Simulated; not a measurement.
# PtPb: one candidate structure

Where does PtPb go from the start given, structure reported for this formula (P6_3/mmc, No. 194)?

Computed with an electronic-structure code (DFT PBE, scalar-relativistic, plane waves, PAW, unless a step's input says otherwise).

**1. Starting point**

The structure is hexagonal, space group P6_3/mmc (No. 194). Conventional cell: a = 4.250 Å, b = 4.250 Å, c = 5.456 Å, α = 90.00°, β = 90.00°, γ = 120.00°. Pt (site symmetry -6m2) has 6 Pb at 2.81 Å as nearest neighbours. Pb (site symmetry -3m) has 2 Pb at 2.73 Å and 6 Pt at 2.81 Å as nearest neighbours.

As a file:

```
CELL_PARAMETERS angstrom
4.25000 0.00000 0.00000
-2.12500 3.68061 0.00000
0.00000 0.00000 5.45600
ATOMIC_POSITIONS crystal
Pt 0.33333 0.66667 0.25000
Pt 0.66667 0.33333 0.75000
Pb 0.00000 0.00000 0.00000
Pb 0.00000 0.00000 0.50000
```

**2. A first look at the start**

Contents of input.yaml:

```yaml
crystal:
  lattice:
    - [4.2500008807, 0.0, 0.0]
    - [-2.1250004404, 3.6806087288, 0.0]
    - [0.0, 0.0, 5.456]
  atoms:
    - { symbol: Pt, position: [0.3333333333, 0.6666666667, 0.25] }
    - { symbol: Pt, position: [0.6666666667, 0.3333333333, 0.75] }
    - { symbol: Pb, position: [0.0, 0.0, 0.0] }
    - { symbol: Pb, position: [0.0, 0.0, 0.5] }
basis:
  ecutwfc: 420
kpoints:
  mp_grid: { grid: [6, 6, 4] }
hamiltonian:
  xc: pbe
scf:
  occupations: { method: gaussian, width: 0.1 }
  lower_state_search: "off"
output:
  forces: true
  stress: true
  eigenvalues: true
```

Started as:

```console
> dft run input.yaml --threads 1 --pin off --max-ram 2560MiB --backend cpu --events-out ev --progress --plain --runs-dir out
```

Standard output, cut to the lines that bear on the results:

```text
Warning: RAYON_NUM_THREADS=1 ignored (pool sized by the plan → 1); use --threads N
[...]
Pseudopotentials: kind: paw
Pseudopotential: Pt, paw, valence charge 18, recommended cutoff 420 eV (normal), Pt.paw
Pseudopotential: Pb, paw, valence charge 14, recommended cutoff 420 eV (normal), Pb.paw
Functional definition: PBE
[...]
Crystal: 4 atoms, lattice volume = 85.346 Å³
Basis set: ecut = 420 eV, 1657 PW (Γ), exchange–correlation on 60×60×80 points (8 copies of the dense FFT grid, shifted against one another)
Bands: 39, of which v1, the nominal top of the filled ones, is band 32 counted from 1 (31 counted from 0)
Symmetry: 24 space group operations
Space group: P63/mmc (ITA 194), of the structure as read, at distance tolerance 4.4e-5 Å
k-points: 21 of 144
[...]
SCF iter   1: F=—  HF=-48856.808029 eV  |F-HF|=—  |Δ(HF+E_count)|=         —  Δρ=2.94e-3  dr2=7.32e-3  ethr=1.77e-3  ⟨swp⟩=8.0  Hψ=3569  notcnv=0  defer=1
[...]
SCF iter   6: F=-48856.807941 eV  HF=-48856.807941 eV  |F-HF|=3.06e-10  |Δ(HF+E_count)|=   2.81e-8  Δρ=3.35e-6  dr2=6.14e-9  ethr=1.56e-10  ⟨swp⟩=8.0  Hψ=3569  notcnv=0
[...]
SCF converged after 6 iterations
Free energy (F): -48856.807941 eV
[...]
E sigma→0 (E₀):  -48856.802686 eV
Entropy (-TS):   -0.010512 eV (-2.628 meV/atom)
Fermi energy:    15.873409 eV
[...]
--- Forces (eV/Å), atoms counted from 1 ---
  atom   1  Pt    -0.00000000     0.00000000     0.00000000
  atom   2  Pt     0.00000000    -0.00000000     0.00000000
  atom   3  Pb    -0.00000000     0.00000000     0.00000000
  atom   4  Pb    -0.00000000     0.00000000    -0.00000000
[...]
--- Stress (GPa, compression-positive) ---
        6.937800       0.000000      -0.000000
        0.000000       6.937800       0.000000
       -0.000000       0.000000      34.747352
  P = ⅓ Tr σ = 16.2077 GPa (162.077 kbar)
--- Band table (eV; the first three rows and the last of 21) ---
[...]
```

Run time: 4.2 s. Hardware: 1 thread of Arm Neoverse V1, shared host; peak memory 0.36 GiB.

Read-out: pressure 16.2 GPa, largest force 0.00 eV/Å, gap on this mesh none (metal). With stress or forces this large, a rough relaxation on a coarse mesh goes ahead of the careful one.

**3. Rough relaxation on the coarse mesh**

input.yaml: that of step 2 with these lines changed.

```diff
@@ -23 +23,6 @@
   eigenvalues: true
+relax:
+  adjacent_minimum: "off"
+  f_tol: 0.04
+  max_steps: 70
+  cell: { stress_tol: 0.4 }
```

Started as:

```console
> dft run input.yaml --threads 1 --pin off --max-ram 2560MiB --backend cpu --events-out ev --progress --plain --runs-dir out
```

Standard output:

```text
Warning: RAYON_NUM_THREADS=1 ignored (pool sized by the plan → 1); use --threads N
Engine: dft, aarch64-unknown-linux-gnu
[... 4 set-up lines as earlier in the session ...]
  parameter kappa = 0.804
  parameter beta = 0.06672455060314922
  exchange = pbe_x(kappa = kappa, mu = beta*pi^2/3)
  correlation = pbe_c(beta = beta)
Crystal: 4 atoms, lattice volume = 85.346 Å³
Basis set: ecut = 420 eV, 1657 PW (Γ), exchange–correlation on 60×60×80 points (8 copies of the dense FFT grid, shifted against one another)
Bands: 39, of which v1, the nominal top of the filled ones, is band 32 counted from 1 (31 counted from 0)
[... 2 set-up lines as earlier in the session ...]
k-points: 21 of 144
Non-local potential: Pt, projectors of the file, l = 0: 3, l = 1: 2, l = 2: 2, l = 3: 1
Non-local potential: Pb, projectors of the file, l = 0: 2, l = 1: 2, l = 2: 2, l = 3: 2
PAW form: soft (Blöchl's): semilocal exchange-correlation on the pseudo side does not see the compensation charge
PAW one-centre angular grid: Pt, 590 points (default); XC on 64 Gauss nodes
PAW one-centre angular grid: Pb, 590 points (default); XC on 64 Gauss nodes
Initial density: superposition of atomic densities (neutral atoms: chi_scale 0, normalization atom), corrected by the library's trained network
Initial wavefunctions: pseudopotential atomic-orbital guess
Functional: x = pbe(κ = 0.804, μ = 0.2195149727645171), c = pbe(β = 0.06672455060314922)
SCF iter   1: F=—  HF=-48856.808029 eV  |F-HF|=—  |Δ(HF+E_count)|=         —  Δρ=2.94e-3  dr2=7.32e-3  ethr=1.77e-3  ⟨swp⟩=8.0  Hψ=3569  notcnv=0  defer=1
preconditioner: auto → LDOS  [insulator: Δε(μ)=0.124 eV  Ē_g=13.784 eV  σ=0.100 eV  W_gap=0.61  n_scr=22 (ndim 8)  ℏωp=27.8 eV  f_vac=0.014  D(μ)=2.04/eV (n_scr^D=20)  ε∞_Penn≈5.1  β→1.0]
SCF iter   2: F=—  HF=-48856.808249 eV  |F-HF|=—  |Δ(HF+E_count)|=   2.19e-4  Δρ=1.30e-3  dr2=1.33e-3  ethr=1.14e-5  ⟨swp⟩=2.5  Hψ=1638  notcnv=0  defer=5
SCF iter   3: F=—  HF=-48856.807955 eV  |F-HF|=—  |Δ(HF+E_count)|=   2.93e-4  Δρ=3.27e-4  dr2=1.13e-4  ethr=2.08e-6  ⟨swp⟩=2.4  Hψ=1422  notcnv=0  defer=5
SCF iter   4: F=—  HF=-48856.807933 eV  |F-HF|=—  |Δ(HF+E_count)|=   2.19e-5  Δρ=6.31e-5  dr2=2.76e-6  ethr=1.76e-7  ⟨swp⟩=2.1  Hψ=1084  notcnv=0  defer=5
SCF iter   5: F=—  HF=-48856.807941 eV  |F-HF|=—  |Δ(HF+E_count)|=   8.03e-6  Δρ=1.28e-5  dr2=1.06e-7  ethr=4.31e-9  ⟨swp⟩=2.4  Hψ=1398  notcnv=0  defer=5
SCF iter   6: F=-48856.807941 eV  HF=-48856.807941 eV  |F-HF|=2.76e-10  |Δ(HF+E_count)|=   2.82e-8  Δρ=3.36e-6  dr2=6.13e-9  ethr=1.56e-10  ⟨swp⟩=10.1  Hψ=3954  notcnv=0
SCF 1 converged in 6 iterations: F = -48856.807941 eV  dr2 = 6.13e-9
relax step   1: F+E_penalty+E_count = -48856.80794148 eV  Δ(F+E_penalty+E_count) = +0.000e0 eV  max|allowed force component| = 1.388e-17 eV/Å  Δτ_max = 0.0000 Å  P = +16.208 GPa  Ω = 85.346 Å³  (6 SCF iters, dr2 threshold 1.00e-7 eV, accepted)
Crystal: 4 atoms, lattice volume = 91.120 Å³
Basis set: ecut = 420 eV, 1753 PW (Γ), exchange–correlation on 60×60×80 points (8 copies of the dense FFT grid, shifted against one another)
Initial density: handed on by an earlier stage of this run
Initial wavefunctions: those handed on with the density
iter 1 solved again at ethr=1.90e-5 eV; its pass at ethr=3.10e-3 eV (dr2=1.22e-2 eV) is discarded
SCF iter   1: F=—  HF=-48857.542106 eV  |F-HF|=—  |Δ(HF+E_count)|=         —  Δρ=3.75e-3  dr2=1.26e-2  ethr=1.90e-5  ⟨swp⟩=1.8  Hψ=4858  notcnv=0
preconditioner: auto → LDOS  [metal: Δε(μ)=0.072 eV  Ē_g=13.350 eV  σ=0.100 eV  W_gap=0.39  n_scr=22 (ndim 8)  ℏωp=27.0 eV  f_vac=0.020  D(μ)=2.50/eV (n_scr^D=22)  β→1.0]
SCF iter   2: F=—  HF=-48857.541649 eV  |F-HF|=—  |Δ(HF+E_count)|=   4.56e-4  Δρ=1.35e-3  dr2=1.29e-3  ethr=1.90e-5  ⟨swp⟩=2.2  Hψ=1145  notcnv=0
SCF iter   3: F=—  HF=-48857.541558 eV  |F-HF|=—  |Δ(HF+E_count)|=   9.15e-5  Δρ=6.66e-4  dr2=4.35e-4  ethr=2.02e-6  ⟨swp⟩=2.0  Hψ=1485  notcnv=0
SCF iter   4: F=—  HF=-48857.541464 eV  |F-HF|=—  |Δ(HF+E_count)|=   9.42e-5  Δρ=2.72e-4  dr2=7.69e-5  ethr=6.80e-7  ⟨swp⟩=2.3  Hψ=1066  notcnv=0
SCF iter   5: F=—  HF=-48857.541433 eV  |F-HF|=—  |Δ(HF+E_count)|=   3.09e-5  Δρ=5.85e-5  dr2=3.46e-6  ethr=1.20e-7  ⟨swp⟩=2.3  Hψ=1211  notcnv=0
SCF iter   6: F=-48857.541432 eV  HF=-48857.541432 eV  |F-HF|=2.15e-8  |Δ(HF+E_count)|=   8.04e-7  Δρ=5.98e-6  dr2=3.04e-8  ethr=6.25e-10  ⟨swp⟩=5.1  Hψ=4218  notcnv=0
SCF 2 converged in 6 iterations: F = -48857.541432 eV  dr2 = 3.04e-8
relax step   2: F+E_penalty+E_count = -48857.54143192 eV  Δ(F+E_penalty+E_count) = -7.335e-1 eV  max|allowed force component| = 6.650e-17 eV/Å  Δτ_max = 0.0000 Å  P = +6.788 GPa  Ω = 91.120 Å³  energy of the carried Pulay correction = -1.497e-3 eV  (6 SCF iters, dr2 threshold 4.00e-7 eV, accepted)
Crystal: 4 atoms, lattice volume = 94.108 Å³
Basis set: ecut = 420 eV, 1863 PW (Γ), exchange–correlation on 60×60×80 points (8 copies of the dense FFT grid, shifted against one another)
iter 1 solved again at ethr=1.02e-5 eV; its pass at ethr=3.10e-3 eV (dr2=6.51e-3 eV) is discarded
SCF iter   1: F=—  HF=-48857.944614 eV  |F-HF|=—  |Δ(HF+E_count)|=         —  Δρ=2.78e-3  dr2=6.93e-3  ethr=1.02e-5  ⟨swp⟩=2.1  Hψ=5052  notcnv=0
preconditioner: auto → LDOS  [metal: Δε(μ)=0.019 eV  Ē_g=13.124 eV  σ=0.100 eV  W_gap=0.11  n_scr=22 (ndim 8)  ℏωp=26.5 eV  f_vac=0.019  D(μ)=3.05/eV (n_scr^D=22)  β→1.0]
SCF iter   2: F=—  HF=-48857.944521 eV  |F-HF|=—  |Δ(HF+E_count)|=   9.34e-5  Δρ=7.19e-4  dr2=4.67e-4  ethr=1.02e-5  ⟨swp⟩=2.8  Hψ=1340  notcnv=0
SCF iter   3: F=—  HF=-48857.944569 eV  |F-HF|=—  |Δ(HF+E_count)|=   4.81e-5  Δρ=5.07e-4  dr2=2.09e-4  ethr=7.30e-7  ⟨swp⟩=2.2  Hψ=1413  notcnv=0
SCF iter   4: F=—  HF=-48857.944490 eV  |F-HF|=—  |Δ(HF+E_count)|=   7.90e-5  Δρ=6.17e-5  dr2=3.04e-6  ethr=3.26e-7  ⟨swp⟩=2.0  Hψ=1322  notcnv=0
SCF iter   5: F=-48857.944492 eV  HF=-48857.944492 eV  |F-HF|=1.52e-8  |Δ(HF+E_count)|=   1.62e-6  Δρ=9.51e-6  dr2=6.18e-8  ethr=6.25e-10  ⟨swp⟩=7.8  Hψ=3894  notcnv=0
SCF 3 converged in 5 iterations: F = -48857.944492 eV  dr2 = 6.18e-8
relax step   3: F+E_penalty+E_count = -48857.94449171 eV  Δ(F+E_penalty+E_count) = -4.031e-1 eV  max|allowed force component| = 1.829e-17 eV/Å  Δτ_max = 0.0000 Å  P = +3.060 GPa  Ω = 94.108 Å³  energy of the carried Pulay correction = -2.258e-3 eV  (5 SCF iters, dr2 threshold 4.00e-7 eV, accepted)
[... from here on, the SCF cycles and remarks between the steps are left out ...]
relax step   4: F+E_penalty+E_count = -48858.20764192 eV  Δ(F+E_penalty+E_count) = -2.632e-1 eV  max|allowed force component| = 1.388e-17 eV/Å  Δτ_max = 0.0000 Å  P = +1.882 GPa  Ω = 94.593 Å³  energy of the carried Pulay correction = -2.419e-3 eV  (5 SCF iters, dr2 threshold 4.00e-7 eV, accepted)
relax step   5: F+E_penalty+E_count = -48858.35714113 eV  Δ(F+E_penalty+E_count) = -1.495e-1 eV  max|allowed force component| = 1.272e-17 eV/Å  Δτ_max = 0.0000 Å  P = +0.273 GPa  Ω = 95.570 Å³  energy of the carried Pulay correction = -2.695e-3 eV  (6 SCF iters, dr2 threshold 4.00e-7 eV, accepted)
relax step   6: F+E_penalty+E_count = -48858.41554130 eV  Δ(F+E_penalty+E_count) = -5.840e-2 eV  max|allowed force component| = 1.402e-17 eV/Å  Δτ_max = 0.0000 Å  P = -0.713 GPa  Ω = 94.363 Å³  energy of the carried Pulay correction = -2.462e-3 eV  (6 SCF iters, dr2 threshold 4.00e-7 eV, accepted)
relax step   7: F+E_penalty+E_count = -48858.41811930 eV  Δ(F+E_penalty+E_count) = -2.578e-3 eV  max|allowed force component| = 1.099e-17 eV/Å  Δτ_max = 0.0000 Å  P = +0.051 GPa  Ω = 94.075 Å³  energy of the carried Pulay correction = -2.384e-3 eV  (6 SCF iters, dr2 threshold 4.00e-7 eV, accepted)
relax step   8: F+E_penalty+E_count = -48858.52687989 eV  Δ(F+E_penalty+E_count) = -1.088e-1 eV  max|allowed force component| = 5.782e-18 eV/Å  Δτ_max = 0.0000 Å  P = +1.863 GPa  Ω = 94.075 Å³  stress off target by 5.21e0 GPa  SCF on the basis re-selected at this cell (its energy is not comparable with the rows above)  (6 SCF iters)
relax step   9: F+E_penalty+E_count = -48858.58303822 eV  Δ(F+E_penalty+E_count) = -5.616e-2 eV  max|allowed force component| = 2.645e-17 eV/Å  Δτ_max = 0.0000 Å  P = +1.025 GPa  Ω = 94.355 Å³  energy of the carried Pulay correction = -7.554e-5 eV  (6 SCF iters, dr2 threshold 4.00e-7 eV, accepted)
relax step  10: F+E_penalty+E_count = -48858.62079309 eV  Δ(F+E_penalty+E_count) = -3.775e-2 eV  max|allowed force component| = 2.718e-17 eV/Å  Δτ_max = 0.0000 Å  P = +0.057 GPa  Ω = 94.230 Å³  energy of the carried Pulay correction = -6.972e-5 eV  (6 SCF iters, dr2 threshold 4.00e-7 eV, accepted)
iter 1 solved again at ethr=5.72e-8 eV; its pass at ethr=3.10e-3 eV (dr2=3.66e-5 eV) is discarded
SCF iter   1: F=—  HF=-48858.620726 eV  |F-HF|=—  |Δ(HF+E_count)|=         —  Δρ=1.44e-4  dr2=1.71e-6  ethr=5.72e-8  ⟨swp⟩=3.7  Hψ=5588  notcnv=0
preconditioner: auto → Kerker (q_TF=auto, 2.558 Å⁻¹)  [metal: Δε(μ)=0.007 eV  Ē_g=12.946 eV  σ=0.100 eV  W_gap=0.04  n_scr=34 (ndim 8)  ℏωp=26.5 eV  f_vac=0.000  D(μ)=3.62/eV (n_scr^D=36)]
SCF iter   2: F=—  HF=-48858.620774 eV  |F-HF|=—  |Δ(HF+E_count)|=   4.80e-5  Δρ=7.32e-5  dr2=4.29e-7  ethr=2.67e-9  ⟨swp⟩=1.4  Hψ=1016  notcnv=0
SCF iter   3: F=—  HF=-48858.620796 eV  |F-HF|=—  |Δ(HF+E_count)|=   2.20e-5  Δρ=4.15e-6  dr2=7.86e-9  ethr=6.71e-10  ⟨swp⟩=2.1  Hψ=1322  notcnv=0
iter 4 did not close the SCF: its close was put off for the readings that it lacked (scf_convergence_deferred on its scf_iter line)
SCF iter   4: F=-48858.620796 eV  HF=-48858.620796 eV  |F-HF|=1.31e-10  |Δ(HF+E_count)|=   1.91e-8  Δρ=7.62e-7  dr2=8.80e-10  ethr=1.23e-11  ⟨swp⟩=2.1  Hψ=1208  notcnv=0
iter 5 did not close the SCF: its close was put off for the readings that it lacked (scf_convergence_deferred on its scf_iter line)
SCF iter   5: F=-48858.620796 eV  HF=-48858.620796 eV  |F-HF|=3.64e-11  |Δ(HF+E_count)|=  2.11e-10  Δρ=3.11e-7  dr2=1.54e-10  ethr=1.37e-12  ⟨swp⟩=2.1  Hψ=984  notcnv=0
SCF iter   6: F=-48858.620796 eV  HF=-48858.620796 eV  |F-HF|=1.46e-11  |Δ(HF+E_count)|=  6.55e-11  Δρ=6.63e-8  dr2=4.08e-12  ethr=1.00e-12  ⟨swp⟩=3.4  Hψ=2769  notcnv=0
SCF 11 converged in 6 iterations: F = -48858.620796 eV  dr2 = 4.08e-12
relax step  11: F+E_penalty+E_count = -48858.62079565 eV  Δ(F+E_penalty+E_count) = -2.561e-6 eV  max|allowed force component| = 3.412e-17 eV/Å  Δτ_max = 0.0000 Å  P = +0.057 GPa  Ω = 94.230 Å³  stress off target by 3.35e-1 GPa  SCF on the basis re-selected at this cell (its energy is not comparable with the rows above)  (6 SCF iters)
basis re-selected at this cell: Δ(F+E_penalty+E_count) = -2.561e-6 eV, ΔP = -0.001 GPa vs the last step (what re-selecting the basis moved, of the pressure what is left beyond the Pulay correction that the steps carried, after the strain that the cell walked since its last selection, with what the two solves' SCF thresholds leave and, on support functions, any second-order correction that the steps lacked; it is no measure of the basis error at this ecutwfc). This SCF's stress stands 3.35e-1 GPa from its target on what of the cell is left free (relax.cell.stress_tol is 4.00e-1 GPa) and its largest allowed force component is 3.41e-17 eV/Å (relax.f_tol is 4.00e-2 eV/Å): within both
SCF converged after 6 iterations
Free energy (F): -48858.620796 eV
Harris-Foulkes:  -48858.620796 eV  (|F-HF|=1.46e-11)
Internal energy: -48858.602707 eV  (E = F + TS)
E sigma→0 (E₀):  -48858.611751 eV
Entropy (-TS):   -0.018088 eV (-4.522 meV/atom)
Fermi energy:    13.827759 eV
--- Per-component energies (eV) ---
  E_band       = -555.563339
  E_kinetic    = 1860.517550
  E_local      = -6154.491726  (includes V_loc(G=0)·N_el)
  E_nonlocal   = 1104.637004
  E_hartree    = 2382.289257
  E_xc         = -962.703209
  E_vxc        = -867.818461  (∫ρ·V_xc dr)
  E_paw        = -39728.942454  (= ΣΔE_a)
  E_vpaw       = -1262.986777  (= ΣTr[D̂ρ^β])
  E_aug_tail   = 0.000466  (compensation charges beyond the density's cutoff)
  E_ewald      = -7359.909595
  E_smearing   = -0.018088  (= −TS)
  E_closure    = 0.000000  (closes the sum)
  Σ components = -48858.620796   (vs F -48858.620796, Δ=0.00e0)
--- Forces (eV/Å), atoms counted from 1 ---
  atom   1  Pt    -0.00000000     0.00000000     0.00000000
  atom   2  Pt     0.00000000    -0.00000000     0.00000000
  atom   3  Pb    -0.00000000     0.00000000    -0.00000000
  atom   4  Pb    -0.00000000     0.00000000     0.00000000
  max |Σ_I F_I| component: 3.47e-18 eV/Å
--- Stress (GPa, compression-positive) ---
       -0.082741       0.000000       0.000000
        0.000000      -0.082741      -0.000000
        0.000000      -0.000000       0.335411
  P = ⅓ Tr σ = 0.0566 GPa (0.566 kbar)
--- Band table (eV; the first three rows and the last of 21) ---
  k-point 0: bands = ["-83.7195", "-83.7195", "-38.0503", "-38.0478", "-37.9563", "-37.9563", "-37.9558", "-37.9558", "-2.9782", "-2.9030", "-2.9030", "-2.8960", "-2.8960", "-2.8422", "-2.8422", "-2.7776", "-2.7776", "-2.7534", "2.8798", "5.1200", "8.0061", "10.8885", "10.8885", "11.1638", "11.3372", "11.3372", "11.5366", "11.5366", "11.6586", "11.6586", "11.8416", "16.3102", "17.5543", "18.7093", "18.7093", "19.5210", "19.5210", "21.6912", "21.6912"]
  k-point 1: bands = ["-83.7195", "-83.7195", "-38.0500", "-38.0482", "-37.9562", "-37.9562", "-37.9559", "-37.9559", "-2.9452", "-2.9005", "-2.9005", "-2.8943", "-2.8943", "-2.8356", "-2.8356", "-2.7887", "-2.7887", "-2.7862", "3.0789", "4.5267", "8.8831", "10.9195", "10.9195", "11.0005", "11.1946", "11.1946", "11.6416", "11.6416", "11.6849", "11.6849", "12.0034", "14.5312", "18.7323", "18.7323", "18.8925", "19.2381", "19.2381", "20.7140", "22.2018"]
  k-point 2: bands = ["-83.7195", "-83.7195", "-38.0491", "-38.0491", "-37.9561", "-37.9561", "-37.9561", "-37.9561", "-2.8955", "-2.8955", "-2.8955", "-2.8955", "-2.8657", "-2.8657", "-2.8141", "-2.8141", "-2.8141", "-2.8141", "3.6610", "3.6610", "10.2890", "10.2890", "11.0224", "11.0224", "11.0224", "11.0224", "11.7077", "11.7077", "11.7077", "11.7077", "12.7416", "12.7416", "18.8800", "18.8800", "18.8800", "18.8800", "19.8885", "19.8885", "23.1509"]
  k-point 20: bands = ["-83.7194", "-83.7194", "-38.0485", "-38.0485", "-37.9598", "-37.9598", "-37.9595", "-37.9595", "-2.9128", "-2.9128", "-2.8645", "-2.8645", "-2.7990", "-2.7990", "-2.7956", "-2.7956", "-2.7955", "-2.7955", "5.5968", "5.5968", "9.4006", "9.4006", "10.6124", "10.6124", "11.1730", "11.1730", "11.8436", "11.8436", "12.5493", "12.5493", "12.7002", "12.7002", "12.9294", "12.9294", "16.7208", "16.7208", "19.0371", "19.0371", "20.5018"]
--- Relaxed structure (9 steps of the walk, 9 accepted, 2 SCFs on fresh bases) ---
  F+E_penalty+E_count = -48858.62079565 eV   max|allowed force component| = 3.412e-17 eV/Å   (the final SCF, on the basis selected at the relaxed cell)
  cell:  # Å, volume = 94.2299 Å³
    - [3.8945131699455535, 2.6452940839671044e-11, 1.2393973658960391e-34]
    - [-1.9472565849956855, 3.372747340532685, -3.7055787952328445e-34]
    - [1.5910942652181589e-34, -4.574396012502204e-34, 7.173840801954205]
  atoms:
    - { symbol: Pt, position: [0.33333333333333326, 0.6666666666666667, 0.24999999999999997] }
    - { symbol: Pt, position: [0.6666666666666666, 0.33333333333333337, 0.75] }
    - { symbol: Pb, position: [-1.3514853010848151e-34, 5.069119733033061e-35, 0.0] }
    - { symbol: Pb, position: [-3.0379487689312755e-34, 1.967690563020247e-34, 0.49999999999999994] }
```

It took 54 s on 1 thread of Arm Neoverse V1, shared host; peak memory 0.39 GiB.

Step by step:

```csv
step,energy from step 1 (eV/cell),largest force component (eV/Å),pressure (GPa),volume (Å³)
1,0.0000,0.0000,16.21,85.35
2,-0.7335,0.0000,6.79,91.12
3,-1.1366,0.0000,3.06,94.11
4,-1.3997,0.0000,1.88,94.59
5,-1.5492,0.0000,0.27,95.57
6,-1.6076,0.0000,-0.71,94.36
7,-1.6102,0.0000,0.05,94.08
8,-1.7189,0.0000,1.86,94.08
9,-1.7751,0.0000,1.02,94.36
10,-1.8129,0.0000,0.06,94.23
11,-1.8129,0.0000,0.06,94.23
```

Step 1 is the start. Steps 8, 11 each repeat the geometry before them on a plane-wave basis chosen anew, so the energy can jump there without any move.

|  | before | after | change |
| --- | --- | --- | --- |
| a (Å) | 4.250 | 3.895 | -8.4 % |
| b (Å) | 4.250 | 3.895 | -8.4 % |
| c (Å) | 5.456 | 7.174 | +31.5 % |
| volume (Å³/atom) | 21.34 | 23.56 | +10.4 % |
| shortest distance (Å) | 2.728 | 2.876 | +5.4 % |
| space group (0.01 Å) | P6_3/mmc | P6_3/mmc | same |

The run keeps the 24 symmetry operations of the start, so it could not have lowered the symmetry.

(Continued in part 2 of 2.)
